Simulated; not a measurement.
# C2F2N2Si: a spread of methods and bases

Aim: run C2F2N2Si under a spread of inputs, and see what each costs and gives.

Method: the settings change from run to run; program: unnamed code, Gaussian basis.

## 1. The geometry

An earlier PBE0-D4 in a triple-zeta def2 set relaxation fixed the geometry.

SMILES `N#C[Si](F)(F)C#N`, 7 atoms, charge 0, spin multiplicity 1.

Atoms are counted from 1 here; the program's logs count them from 0.

Bond lengths: N1–C2 1.151 Å, C2–Si3 1.822 Å, Si3–F4 1.564 Å, Si3–F5 1.564 Å, Si3–C6 1.822 Å, C6–N7 1.151 Å. Angles: N1–C2–Si3 179.1°, C2–Si3–F4 109.2°, C2–Si3–F5 109.1°, C2–Si3–C6 110.0°, F4–Si3–F5 110.2°, F4–Si3–C6 109.2°, F5–Si3–C6 109.2°, Si3–C6–N7 179.1°.

## 2. B3LYP5/pcseg-2

Set apart from the defaults: atoms shaken by 0.15 Å.

in.yaml

```yaml
crystal:
  periodic: [false, false, false]
  atoms:
    - {symbol: N, position_ang: [0.508841, -2.040517, 1.390212]}
    - {symbol: C, position_ang: [0.119608, -1.609001, 1.037711]}
    - {symbol: Si, position_ang: [-0.295378, -0.088731, -0.552471]}
    - {symbol: F, position_ang: [-1.482313, -0.400712, -0.738444]}
    - {symbol: F, position_ang: [0.911523, -0.459062, -1.845159]}
    - {symbol: C, position_ang: [0.374060, 1.539744, -0.139358]}
    - {symbol: N, position_ang: [0.074567, 2.546051, 0.469672]}
basis:
  gaussian: {orbitals: pcseg-2}
hamiltonian: {xc: {name: B3LYP5}}
```

On the command line:

```bash
$ dft run in.yaml --threads 4 --pin off --events-out ev --progress --plain --max-ram 10444MiB
```

Standard output:

```text
Functional definition: B3LYP5
  name "B3LYP5"
  cite "Stephens, Devlin, Chabalowski & Frisch, J. Phys. Chem. 98, 11623 (1994) doi:10.1021/j100096a001"
  cite "Becke, Phys. Rev. A 38, 3098 (1988) doi:10.1103/PhysRevA.38.3098"
  cite "Lee, Yang & Parr, Phys. Rev. B 37, 785 (1988) doi:10.1103/PhysRevB.37.785"
  cite "Vosko, Wilk & Nusair, Can. J. Phys. 58, 1200 (1980) doi:10.1139/p80-159"
  parameter a0 = 0.2
  parameter ax = 0.72
  parameter ac = 0.81
  exchange = (1 - a0 - ax)*slater_x + ax*b88_x + a0*exact_x
  correlation = (1 - ac)*vwn5_c + ac*lyp_c
1217 factors; their error is unknown
mean field evaluation 1: about -18288.1581 eV, gradient 1.3e2 eV
mean field evaluation 2: about -18136.3873 eV, gradient 2.6e2 eV
mean field evaluation 4: about -18315.0476 eV, gradient 2.9e1 eV
mean field evaluation 8: about -18316.2184 eV, gradient 7.2e-1 eV
mean field evaluation 16: about -18316.2334 eV, gradient 5.9e-4 eV
mean field -18316.23337475 eV, -673.1091613331 hartree, gradient 3.5e-5 eV, S^2 0.000000; 0 other end points of the search recorded, 0 dependent functions left out
reference -18316.23364664 eV, -673.1091713248 hartree; 29, 29 occupied and 185, 185 virtual orbitals, 1217 factors
Total energy: -18316.23364664 eV, -673.1091713248 hartree
```

Wall time 11 s (4 threads of Intel Xeon at 2.50GHz, shared host).

## 3. PBE-QIDH/def2-TZVP

This run has charge +1, multiplicity 2.

in.yaml

```yaml
crystal:
  periodic: [false, false, false]
  atoms:
    - {symbol: N, position_ang: [0.558654, -2.117235, 1.587150]}
    - {symbol: C, position_ang: [0.274355, -1.354832, 0.773711]}
    - {symbol: Si, position_ang: [-0.169606, -0.126239, -0.497089]}
    - {symbol: F, position_ang: [-1.674153, -0.307453, -0.883098]}
    - {symbol: F, position_ang: [0.739337, -0.335218, -1.752339]}
    - {symbol: C, position_ang: [0.083633, 1.558277, 0.150809]}
    - {symbol: N, position_ang: [0.249081, 2.614800, 0.575256]}
basis:
  gaussian: {orbitals: def2-TZVP}
total_charge: 1
magnetization: {spin_polarized: true, initial_magnetization: 1}
hamiltonian: {xc: {name: PBE-QIDH}}
output: {forces: true}
```

Same command.

Standard output:

```text
Functional definition: PBE-QIDH
  name "PBE-QIDH"
  cite "Brémond, Sancho-García, Pérez-Jiménez & Adamo, J. Chem. Phys. 141, 031101 (2014) doi:10.1063/1.4890314"
  cite "Perdew, Burke & Ernzerhof, Phys. Rev. Lett. 77, 3865 (1996) doi:10.1103/PhysRevLett.77.3865"
  parameter a = 3^(-1/3)
  parameter c = 1/3
  exchange = (1 - a)*pbe_x + a*exact_x
  correlation = (1 - c)*pbe_c + c*(mp2_os + mp2_ss)
1425 factors; integrals over basis functions are off by at most 9.0e-4 eV
mean field evaluation 1: about -18320.8892 eV, gradient 4.5e1 eV
mean field evaluation 2: about -18320.9095 eV, gradient 4.5e1 eV
mean field evaluation 4: about -18326.9577 eV, gradient 8.9e0 eV
mean field evaluation 8: about -18327.7854 eV, gradient 1.5e0 eV
mean field evaluation 16: about -18328.1720 eV, gradient 1.7e0 eV
mean field evaluation 32: about -18328.0912 eV, gradient 4.1e0 eV
mean field evaluation 64: about -18327.5807 eV, gradient 5.6e0 eV
mean field -18328.20519883 eV, -673.5491177534 hartree, gradient 2.0e-6 eV, S^2 0.774117; 6 other end points of the search recorded, 0 dependent functions left out
11 core orbitals not correlated: weight in the atoms' cores, before any rotation towards them, 1.000 or more for the frozen orbitals, at most 0.000 for the correlated occupied ones
reference -18328.20520868 eV, -673.5491181154 hartree; 18, 17 occupied and 194, 195 virtual orbitals, 1425 factors
second order -36.82026605 eV of doubles, -0.00000000 eV of singles
the calculation of the forces begins
Total energy: -18340.47863070 eV, -674.0001580554 hartree
Atom 0 at     0.558654    -2.117235     1.587150 Å, force     1.061101    -2.980499     3.039585 eV/Å
Atom 1 at     0.274355    -1.354832     0.773711 Å, force    -0.741066     3.008278    -2.150290 eV/Å
Atom 2 at    -0.169606    -0.126239    -0.497089 Å, force    -1.200975     0.289539    -3.346696 eV/Å
Atom 3 at    -1.674153    -0.307453    -0.883098 Å, force     1.043885     0.046968     0.669957 eV/Å
Atom 4 at     0.739337    -0.335218    -1.752339 Å, force    -0.376096     0.062841     1.179771 eV/Å
Atom 5 at     0.083633     1.558277     0.150809 Å, force    -0.242946    -3.358064    -0.561649 eV/Å
Atom 6 at     0.249081     2.614800     0.575256 Å, force     0.456097     2.930935     1.169322 eV/Å
Dipole moment:     0.203448    -0.221403     0.572453 e Å
```

It took 2.1 min on 4 threads of Intel Xeon at 2.50GHz, shared host; peak memory 1.1 GiB.

Largest force 4.387 eV/Å, ⟨S²⟩ 0.774.

## 4. RPBE/def2-TZVPD

Set apart from the defaults: a grid of angular degree 23, D3(BJ) dispersion, the search for lower states set to off.

Changes to in.yaml since step 3:

```diff
@@ -11,6 +11,5 @@
 basis:
-  gaussian: {orbitals: def2-TZVP}
-total_charge: 1
-magnetization: {spin_polarized: true, initial_magnetization: 1}
-hamiltonian: {xc: {name: PBE-QIDH}}
+  gaussian: {orbitals: def2-TZVPD, final_grid: {core_spheres: 8, valence_spheres: 7, degree: 23}}
+hamiltonian: {xc: {name: RPBE}, dispersion: d3bj}
+scf: {lower_state_search: off}
 output: {forces: true}
```

The command is unchanged.

Standard output:

```text
Functional definition: RPBE
  name "RPBE"
  cite "Hammer, Hansen & Nørskov, Phys. Rev. B 59, 7413 (1999) doi:10.1103/PhysRevB.59.7413"
  cite "Perdew, Burke & Ernzerhof, Phys. Rev. Lett. 77, 3865 (1996) doi:10.1103/PhysRevLett.77.3865"
  parameter kappa = 0.804
  parameter beta = 0.06672455060314922
  exchange = rpbe_x(kappa = kappa, mu = beta*pi^2/3)
  correlation = pbe_c(beta = beta)
these checks for a lower state are left out or cut short: stability, starts, cluster_reference, orbital_swaps, neighbouring_geometries, increment
1375 factors; their error is unknown
mean field evaluation 1: about -18360.2896 eV, gradient 7.7e1 eV
mean field evaluation 2: about -18317.4343 eV, gradient 1.6e2 eV
mean field evaluation 4: about -18371.1240 eV, gradient 1.0e1 eV
mean field evaluation 8: about -18371.2926 eV, gradient 3.8e-2 eV
mean field evaluation 16: about -18371.2829 eV, gradient 2.9e-3 eV
mean field -18371.28291396 eV, -675.1321945853 hartree, gradient 6.0e-6 eV, S^2 0.000000; 0 other end points of the search recorded, 0 dependent functions left out
the calculation of the forces begins
reference -18371.28296615 eV, -675.1321965031 hartree; 29, 29 occupied and 242, 242 virtual orbitals, 1375 factors
Total energy: -18372.30657306 eV, -675.1698133634 hartree
Atom 0 at     0.558654    -2.117235     1.587150 Å, force     0.483397    -1.296596     1.382516 eV/Å
Atom 1 at     0.274355    -1.354832     0.773711 Å, force    -0.431731     1.178385    -1.232415 eV/Å
Atom 2 at    -0.169606    -0.126239    -0.497089 Å, force     0.301998     0.196016     0.827091 eV/Å
Atom 3 at    -1.674153    -0.307453    -0.883098 Å, force    -1.007950    -0.116448    -0.237730 eV/Å
Atom 4 at     0.739337    -0.335218    -1.752339 Å, force     0.621967    -0.135690    -0.826467 eV/Å
Atom 5 at     0.083633     1.558277     0.150809 Å, force    -0.248803    -1.622003    -0.634081 eV/Å
Atom 6 at     0.249081     2.614800     0.575256 Å, force     0.281123     1.796336     0.721086 eV/Å
Dipole moment:    -0.124016    -0.080823    -0.340624 e Å
Checks for a lower state left out: stability, starts, cluster_reference, orbital_swaps, neighbouring_geometries, increment
```

It took 3.5 s on 4 threads of Intel Xeon at 2.50GHz, shared host.

Largest force 1.956 eV/Å, dipole 1.78 D.

## 5. B3LYP/cc-pCVTZ

Set apart from the defaults: density fitting with def2-universal-jkfit, a grid of angular degree 23, the search for lower states set to full.

Changes to in.yaml since step 4:

```diff
@@ -11,5 +11,4 @@
 basis:
-  gaussian: {orbitals: def2-TZVPD, final_grid: {core_spheres: 8, valence_spheres: 7, degree: 23}}
-hamiltonian: {xc: {name: RPBE}, dispersion: d3bj}
-scf: {lower_state_search: off}
-output: {forces: true}
+  gaussian: {orbitals: cc-pCVTZ, fitting: {mean_field: def2-universal-jkfit}, final_grid: {core_spheres: 8, valence_spheres: 7, degree: 23}}
+hamiltonian: {xc: {name: B3LYP}}
+scf: {lower_state_search: full}
```

The command is unchanged.

Standard output:

```text
Functional definition: B3LYP
  name "B3LYP"
  cite "Stephens, Devlin, Chabalowski & Frisch, J. Phys. Chem. 98, 11623 (1994) doi:10.1021/j100096a001"
  cite "Becke, Phys. Rev. A 38, 3098 (1988) doi:10.1103/PhysRevA.38.3098"
  cite "Lee, Yang & Parr, Phys. Rev. B 37, 785 (1988) doi:10.1103/PhysRevB.37.785"
  cite "Vosko, Wilk & Nusair, Can. J. Phys. 58, 1200 (1980) doi:10.1139/p80-159"
  parameter a0 = 0.2
  parameter ax = 0.72
  parameter ac = 0.81
  exchange = (1 - a0 - ax)*slater_x + ax*b88_x + a0*exact_x
  correlation = (1 - ac)*vwn_rpa_c + ac*lyp_c
586 factors; integrals over basis functions are off by at most 2.0e1 eV
mean field evaluation 1: about -18363.7250 eV, gradient 7.3e1 eV
mean field evaluation 2: about -18363.7309 eV, gradient 7.3e1 eV
mean field evaluation 4: about -18370.0219 eV, gradient 3.8e1 eV
mean field evaluation 8: about -18373.0243 eV, gradient 1.3e-1 eV
mean field -18373.02431808 eV, -675.1961900062 hartree, gradient 8.1e-5 eV, S^2 0.000000; 0 other end points of the search recorded, 0 dependent functions left out
reference -18373.02450172 eV, -675.1961967550 hartree; 29, 29 occupied and 288, 288 virtual orbitals, 586 factors
Total energy: -18373.02450172 eV, -675.1961967550 hartree
```

Run time: 4.7 s. Hardware: 4 threads of Intel Xeon at 2.50GHz, shared host.

## 6. CAM-B3LYP/def2-SVPD

Options: D4 dispersion, relativity set to none.

Changes to in.yaml since step 5:

```diff
@@ -11,4 +11,4 @@
 basis:
-  gaussian: {orbitals: cc-pCVTZ, fitting: {mean_field: def2-universal-jkfit}, final_grid: {core_spheres: 8, valence_spheres: 7, degree: 23}}
-hamiltonian: {xc: {name: B3LYP}}
-scf: {lower_state_search: full}
+  gaussian: {orbitals: def2-SVPD}
+hamiltonian: {xc: {name: CAM-B3LYP}, dispersion: d4, pseudopotentials: {relativity: none}}
+output: {forces: true}
```

The command is unchanged.

Standard output:

```text
Functional definition: CAM-B3LYP
  name "CAM-B3LYP"
  cite "Yanai, Tew & Handy, Chem. Phys. Lett. 393, 51 (2004) doi:10.1016/j.cplett.2004.06.011"
  cite "Iikura, Tsuneda, Yanai & Hirao, J. Chem. Phys. 115, 3540 (2001) doi:10.1063/1.1383587"
  cite "Becke, Phys. Rev. A 38, 3098 (1988) doi:10.1103/PhysRevA.38.3098"
  cite "Lee, Yang & Parr, Phys. Rev. B 37, 785 (1988) doi:10.1103/PhysRevB.37.785"
  cite "Vosko, Wilk & Nusair, Can. J. Phys. 58, 1200 (1980) doi:10.1139/p80-159"
  parameter alpha = 0.19
  parameter beta = 0.46
  parameter omega = 0.33/bohr
  parameter ac = 0.81
  # Exact exchange under (alpha + beta erf(omega r))/r, Becke's under what is left of 1/r.
  exchange = (1 - alpha - beta)*b88_x + beta*b88_x_sr(omega) + alpha*exact_x + beta*exact_x_lr(omega)
  correlation = (1 - ac)*vwn5_c + ac*lyp_c
1295 factors; their error is unknown
465 factors; integrals over basis functions are off by at most 2.3e-5 eV
mean field evaluation 1: about -18346.3592 eV, gradient 6.3e1 eV
mean field evaluation 2: about -18335.1628 eV, gradient 1.0e2 eV
mean field evaluation 4: about -18353.9905 eV, gradient 4.6e0 eV
mean field evaluation 8: about -18354.0265 eV, gradient 3.3e-2 eV
mean field evaluation 16: about -18354.0903 eV, gradient 6.1e-5 eV
mean field -18354.09025055 eV, -674.5003758585 hartree, gradient 6.1e-5 eV, S^2 0.000000; 0 other end points of the search recorded, 0 dependent functions left out
the calculation of the forces begins
reference -18354.09038515 eV, -674.5003808050 hartree; 29, 29 occupied and 121, 121 virtual orbitals, 1295 factors
Total energy: -18354.25165582 eV, -674.5063073926 hartree
Atom 0 at     0.558654    -2.117235     1.587150 Å, force     0.071655    -0.187068     0.204240 eV/Å
Atom 1 at     0.274355    -1.354832     0.773711 Å, force    -0.034125     0.037073    -0.092274 eV/Å
Atom 2 at    -0.169606    -0.126239    -0.497089 Å, force     0.491794     0.320357     1.350116 eV/Å
Atom 3 at    -1.674153    -0.307453    -0.883098 Å, force    -1.363187    -0.165252    -0.357068 eV/Å
Atom 4 at     0.739337    -0.335218    -1.752339 Å, force     0.818519    -0.190863    -1.144608 eV/Å
Atom 5 at     0.083633     1.558277     0.150809 Å, force    -0.026822    -0.075506    -0.068778 eV/Å
Atom 6 at     0.249081     2.614800     0.575256 Å, force     0.042166     0.261259     0.108372 eV/Å
Dipole moment:    -0.118989    -0.077505    -0.326704 e Å
```

Run time: 6 s. Hardware: 4 threads of Intel Xeon at 2.50GHz, shared host.

Largest force 1.472 eV/Å, dipole 1.71 D.

(Continued in part 2 of 2.)
